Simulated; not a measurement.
# WSe2: two normal modes frozen in, part 4 of 4

A grid of calculations on WSe2 (P-6m2, No. 187; 3 atoms in the cell), to see where the energy is lowest and how it rises around there.

DFT LDA, scalar-relativistic, plane waves, PAW.

## (17) Variant: preconditioner local_kerker, scf.algorithm density_mixing

The input, input.yaml:

```yaml
crystal:
  lattice:
    - [3.24738781, 0.0, 0.0]
    - [-1.623693905, 2.8123203394, 0.0]
    - [0.0, 0.0, 16.6603124568]
  atoms:
    - { symbol: W, position: [0.0, 0.0, 0.0] }
    - { symbol: Se, position: [0.3200919213, 0.6666666667, 0.0999280284] }
    - { symbol: Se, position: [0.3465747454, 0.6666666667, 0.9000719716] }
basis:
  ecutwfc: 420
kpoints:
  mp_grid: { grid: [9, 9, 2] }
hamiltonian:
  xc: lda
  pseudopotentials: { kind: paw, paw: { folder: soft_1 } }
scf:
  occupations: { method: gaussian, width: 0.05 }
  mixing: { preconditioner: local_kerker }
  algorithm: density_mixing
output:
  forces: true
  eigenvalues: true
  stress: true
```

Run with:

```sh
$ dft run input.yaml --threads 1 --pin off --max-ram 2048MiB --backend cpu --events-out ev --progress --plain --runs-dir out
```

Log, cut to the lines that bear on the results:

```text
Warning: <dir> the record states the generating functional pbe (its physics header spells it `PBE`), which answers neither for hamiltonian.xc's functional nor for the lda family's — results may be inconsistent (PPs are generated against a specific XC)
[...]
Warning: RAYON_NUM_THREADS=1 ignored (pool sized by the plan → 1); use --threads N
[...]
Pseudopotentials: kind: paw
Pseudopotential: W, paw, valence charge 14, recommended cutoff 420 eV (normal), <dir>
Pseudopotential: Se, paw, valence charge 16, recommended cutoff 420 eV (normal), <dir>
Functional definition: SPW92
[...]
SCF converged after 9 iterations
Free energy (F): -20898.899429 eV
[...]
E sigma→0 (E₀):  -20898.899429 eV
Fermi energy:    2.422314 eV
[...]
--- Forces (eV/Å), atoms counted from 1 ---
  atom   1  W      0.00000000     0.02722402     0.00000000
  atom   2  Se     0.38711241    -0.01361210     0.02167676
  atom   3  Se    -0.38711241    -0.01361210    -0.02167676
[...]
--- Stress (GPa, compression-positive) ---
        0.015407       0.000000       1.357226
        0.000000       0.011954       0.000000
        1.357225       0.000000       0.076003
  P = ⅓ Tr σ = 0.0345 GPa (0.345 kbar)
--- Band table (eV; the first three rows and the last of 50) ---
[... band rows left out ...]
[...]
```

Wall time 31 s (1 thread of Arm Neoverse N1, shared host); peak memory 0.43 GiB.

| run | ending | energy change | pressure (GPa) | gap (eV) | force (eV/Å) | cycles | time |
| --- | --- | --- | --- | --- | --- | --- | --- |
| step 16 | converged | 0 | 0.0 | 1.74 | 0.39 | 9 | 36 s |
| variant | converged | 0.0 meV/atom | 0.0 | 1.74 | 0.39 | 9 | 31 s |

Energy and cycle count are those of the reference, so the change (mixing and solver) left the result and the number of cycles as they were.

## (18) The run at (−0.086 Å, −0.086 Å)

The input, input.yaml:

```yaml
crystal:
  lattice:
    - [3.24738781, 0.0, 0.0]
    - [-1.623693905, 2.8123203394, 0.0]
    - [0.0, 0.0, 16.6603124568]
  atoms:
    - { symbol: W, position: [0.0, 0.0, 0.0] }
    - { symbol: Se, position: [0.2915606437, 0.6360869355, 0.0999280284] }
    - { symbol: Se, position: [0.375106023, 0.6972463979, 0.9000719716] }
basis:
  ecutwfc: 420
kpoints:
  mp_grid: { grid: [9, 9, 2] }
hamiltonian:
  xc: lda
  pseudopotentials: { kind: paw, paw: { folder: soft_1 } }
scf:
  occupations: { method: gaussian, width: 0.05 }
output:
  forces: true
  stress: true
  eigenvalues: true
```

Run with:

```sh
$ dft run input.yaml --threads 1 --pin off --max-ram 2048MiB --backend cpu --events-out ev --progress --plain --runs-dir out
```

Log, cut to the lines that bear on the results:

```text
[...]
SCF converged after 11 iterations
Free energy (F): -20898.783042 eV
[...]
E sigma→0 (E₀):  -20898.783042 eV
Fermi energy:    2.424320 eV
[...]
--- Forces (eV/Å), atoms counted from 1 ---
  atom   1  W      0.21728740     0.00005220     0.02142212
  atom   2  Se     0.66380107     0.77240174     0.16476646
  atom   3  Se    -0.88109039    -0.77245562    -0.18618601
[...]
--- Stress (GPa, compression-positive) ---
        0.153610       0.013376       2.708297
        0.013376       0.152091       2.708241
        2.708297       2.708240       0.615262
  P = ⅓ Tr σ = 0.3070 GPa (3.070 kbar)
--- Band table (eV; the first three rows and the last of 82) ---
  k-point 0: bands = ["-72.3114", "-46.1065", "-46.1063", "-46.1034", "-46.1027", "-46.0726", "-46.0715", "-46.0701", "-46.0689", "-46.0575", "-46.0553", "-36.6018", "-36.4223", "-36.4184", "-13.4702", "-12.1431", "-4.8159", "-1.0497", "-0.8231", "-0.4830", "0.2956", "0.3732", "1.1808", [...]
[...]
```

Run time: 53 s. Hardware: 1 thread of Arm Neoverse N1, shared host; peak memory 0.51 GiB.

Energy on the map's scale: 133 meV.

## (19) Point (−0.086 Å, 0.000 Å)

Edit input.yaml of step 18 so:

```diff
@@ -7,4 +7,4 @@
     - { symbol: W, position: [0.0, 0.0, 0.0] }
-    - { symbol: Se, position: [0.2915606437, 0.6360869355, 0.0999280284] }
-    - { symbol: Se, position: [0.375106023, 0.6972463979, 0.9000719716] }
+    - { symbol: Se, position: [0.3068505093, 0.6666666667, 0.0999280284] }
+    - { symbol: Se, position: [0.3598161574, 0.6666666667, 0.9000719716] }
 basis:
```

Run with:

```sh
$ dft run input.yaml --threads 1 --pin off --max-ram 2048MiB --backend cpu --events-out ev --progress --plain --runs-dir out
```

Log, cut to the lines that bear on the results:

```text
Warning: <dir> the record states the generating functional pbe (its physics header spells it `PBE`), which answers neither for hamiltonian.xc's functional nor for the lda family's — results may be inconsistent (PPs are generated against a specific XC)
[...]
Warning: RAYON_NUM_THREADS=1 ignored (pool sized by the plan → 1); use --threads N
[...]
Pseudopotentials: kind: paw
Pseudopotential: W, paw, valence charge 14, recommended cutoff 420 eV (normal), <dir>
Pseudopotential: Se, paw, valence charge 16, recommended cutoff 420 eV (normal), <dir>
Functional definition: SPW92
[...]
SCF converged after 9 iterations
Free energy (F): -20898.849516 eV
[...]
E sigma→0 (E₀):  -20898.849516 eV
Fermi energy:    2.424424 eV
[...]
--- Forces (eV/Å), atoms counted from 1 ---
  atom   1  W      0.00000000     0.10877626     0.00000000
  atom   2  Se     0.77346787    -0.05438859     0.08761520
  atom   3  Se    -0.77346787    -0.05438859    -0.08761520
[...]
--- Stress (GPa, compression-positive) ---
        0.080169       0.000000       2.711847
        0.000000       0.066868       0.000000
        2.711847       0.000000       0.307180
  P = ⅓ Tr σ = 0.1514 GPa (1.514 kbar)
--- Band table (eV; the first three rows and the last of 50) ---
[... band rows left out ...]
[...]
```

Wall time 35 s (1 thread of Arm Neoverse N1, shared host); peak memory 0.43 GiB.

That is 67 meV from the zero.

## (20) Variant: mp_grid.shift [0.5, 0.5, 0.5], lower_state_search off, ecutwfc left out

Edit input.yaml of step 19 so:

```diff
@@ -9,6 +9,4 @@
     - { symbol: Se, position: [0.3598161574, 0.6666666667, 0.9000719716] }
-basis:
-  ecutwfc: 420
 kpoints:
-  mp_grid: { grid: [9, 9, 2] }
+  mp_grid: { grid: [9, 9, 2], shift: [0.5, 0.5, 0.5] }
 hamiltonian:
@@ -18,5 +16,6 @@
   occupations: { method: gaussian, width: 0.05 }
+  lower_state_search: "off"
 output:
   forces: true
+  eigenvalues: true
   stress: true
-  eigenvalues: true
```

Run with:

```sh
$ dft run input.yaml --threads 1 --pin off --max-ram 2048MiB --backend cpu --events-out ev --progress --plain --runs-dir out
```

Log, cut to the lines that bear on the results:

```text
Warning: <dir> the record states the generating functional pbe (its physics header spells it `PBE`), which answers neither for hamiltonian.xc's functional nor for the lda family's — results may be inconsistent (PPs are generated against a specific XC)
[...]
Warning: crystal.symmetry: narrowed to the stabiliser of the k-point mesh — unitary ops 2 → 1; excluded 1 operation that carries a point of the 9×9×2 mesh (shift [0.5, 0.5, 0.5]) off the mesh (the run samples exactly the mesh kpoints.mp_grid names, as under crystal.symmetry.detect: false, [...]
Warning: RAYON_NUM_THREADS=1 ignored (pool sized by the plan → 1); use --threads N
[...]
Pseudopotentials: kind: paw
[...]
SCF iter  10: F=-20898.849706 eV  HF=-20898.849706 eV  |F-HF|=5.70e-9  |Δ(HF+E_count)|=   2.21e-8  Δρ=2.55e-6  dr2=8.69e-9  ethr=2.17e-10  ⟨swp⟩=7.1  Hψ=9397  notcnv=0
[...]
SCF converged after 10 iterations
Free energy (F): -20898.849706 eV
[...]
E sigma→0 (E₀):  -20898.849706 eV
Fermi energy:    2.343567 eV
[...]
--- Forces (eV/Å), atoms counted from 1 ---
  atom   1  W     -0.00045773     0.10904058    -0.00010902
  atom   2  Se     0.77374812    -0.05448941     0.08717973
  atom   3  Se    -0.77329140    -0.05455148    -0.08710542
[...]
--- Stress (GPa, compression-positive) ---
        0.079571       0.001672       2.712019
        0.001672       0.068385       0.000110
        2.712018       0.000110       0.305505
  P = ⅓ Tr σ = 0.1512 GPa (1.512 kbar)
--- Band table (eV; the first three rows and the last of 81) ---
[... band rows left out ...]
[...]
```

Wall time 52 s (1 thread of Arm Neoverse N1, shared host); peak memory 0.51 GiB.

| run | ending | energy change | pressure (GPa) | gap (eV) | force (eV/Å) | cycles | time |
| --- | --- | --- | --- | --- | --- | --- | --- |
| step 19 | converged | 0 | 0.2 | 1.73 | 0.78 | 9 | 35 s |
| variant | converged | -0.1 meV/atom | 0.2 | 1.80 | 0.78 | 10 | 52 s |

Changing the k-point mesh and search for lower states moves the energy by -0.1 meV/atom, and the gap on the mesh goes from 1.73 to 1.80 eV. A gap read on a mesh depends on which points the mesh holds, and a coarse mesh shifts the density too. Cost: 10 SCF cycles against 9, 52 s against 35 s.

## (21) Energy over the grid

16 points were computed, 33 more follow by symmetry. Energies in meV, from the relaxed high-symmetry cell:

| amplitude of mode 5 (176 cm⁻¹), largest displacement (Å) ↓, amplitude of mode 4 (176 cm⁻¹), largest displacement (Å) → | −0.129 | −0.086 | −0.043 | 0.000 | 0.043 | 0.086 | 0.129 |
| --- | --- | --- | --- | --- | --- | --- | --- |
| 0.129 | 299 | 216 | 166 | 150 | 166 | 216 | 299 |
| 0.086 | 216 | 133 | 83 | 67 | 83 | 133 | 216 |
| 0.043 | 166 | 83 | 33 | 17 | 33 | 83 | 166 |
| 0.000 | 150 | 67 | 17 | 0 | 17 | 67 | 150 |
| −0.043 | 166 | 83 | 33 | 17 | 33 | 83 | 166 |
| −0.086 | 216 | 133 | 83 | 67 | 83 | 133 | 216 |
| −0.129 | 299 | 216 | 166 | 150 | 166 | 216 | 299 |

On the same grid, band gap on the k-mesh (eV):

```
amplitude of mode 5 (176 cm⁻¹), largest displacement (Å) ↓, amplitude of mode 4 (176 cm⁻¹), largest displacement (Å) →  −0.129  −0.086  −0.043  0.000  0.043  0.086  0.129
                                                                                                                 0.129   1.647   1.677   1.700  1.717  1.700  1.677  1.647
                                                                                                                 0.086   1.690   1.715   1.730  1.733  1.730  1.715  1.690
                                                                                                                 0.043   1.703   1.730   1.739  1.742  1.739  1.730  1.703
                                                                                                                 0.000   1.705   1.733   1.742  1.745  1.742  1.733  1.705
                                                                                                                −0.043   1.703   1.730   1.739  1.742  1.739  1.730  1.703
                                                                                                                −0.086   1.690   1.715   1.730  1.733  1.730  1.715  1.690
                                                                                                                −0.129   1.647   1.677   1.700  1.717  1.700  1.677  1.647
```

## (22) Outcome

This closing draws on all 4 parts. Changes of volume or cell count from the first structure of part 1.

```
                                                                                                                            quantity                                                                                    value
                                                                                                                        relaxed cell              a = 3.247 Å, b = 3.247 Å, c = 16.660 Å, α = 90.00°, β = 90.00°, γ = 120.00°
                                                                                                                space group (0.01 Å)                                                                          P-6m2 (No. 187)
                                                                                                                              volume                                                                            50.72 Å³/atom
                                                                                                                        lowest point                                                                (0.000 Å, 0.000 Å), 0 meV
                                                                                                              highest computed point                                           (−0.129 Å, −0.129 Å), 299 meV above the lowest
                                                                                                                               modes                                                                     9 from 0 to 313 cm⁻¹
                                                                                                         band gap on the k-mesh (eV)  1.647 at (−0.129 Å, −0.129 Å) to 1.745 at (0.000 Å, 0.000 Å); 1.745 at the lowest point
                                                                                                                 time for all points                                                          12 min on 1 thread, shared host
step 5, run with hubbard.sites [{species: W, l: d, u_eff: 1.0}], hubbard.double_counting amf, preconditioner kerker (against step 4)                             -1.7 meV/atom; the gap on the mesh goes from 1.75 to 1.72 eV
         step 9, run with mp_grid.shift [0.5, 0.5, 0.5], occupations.method tetrahedron_uncorrected, width left out (against step 8)                             -0.1 meV/atom; the gap on the mesh goes from 1.70 to 1.74 eV
                                                                            step 11, run with an altered structure (against step 10)                                             converged, 14 SCF cycles; not a sound result
                                       step 17, run with preconditioner local_kerker, scf.algorithm density_mixing (against step 16)                                                                             0.0 meV/atom
```

The relaxed volume is 4.2 % smaller than at the start. The shape changed too: the edges of the input's cell moved by -2.1, -2.1, +0.0 %. No mode of this cell is imaginary beyond 10 cm⁻¹; other wave vectors were not probed. The lowest computed point is at (0.000 Å, 0.000 Å), which is the relaxed high-symmetry cell itself. The grid shows no other well, apart from its symmetry copies. The highest computed point, (−0.129 Å, −0.129 Å), lies 299 meV above the lowest. Round the minimum the two coordinates are nearly uncoupled. Spin-orbit coupling is left out, which matters for the bands of W.
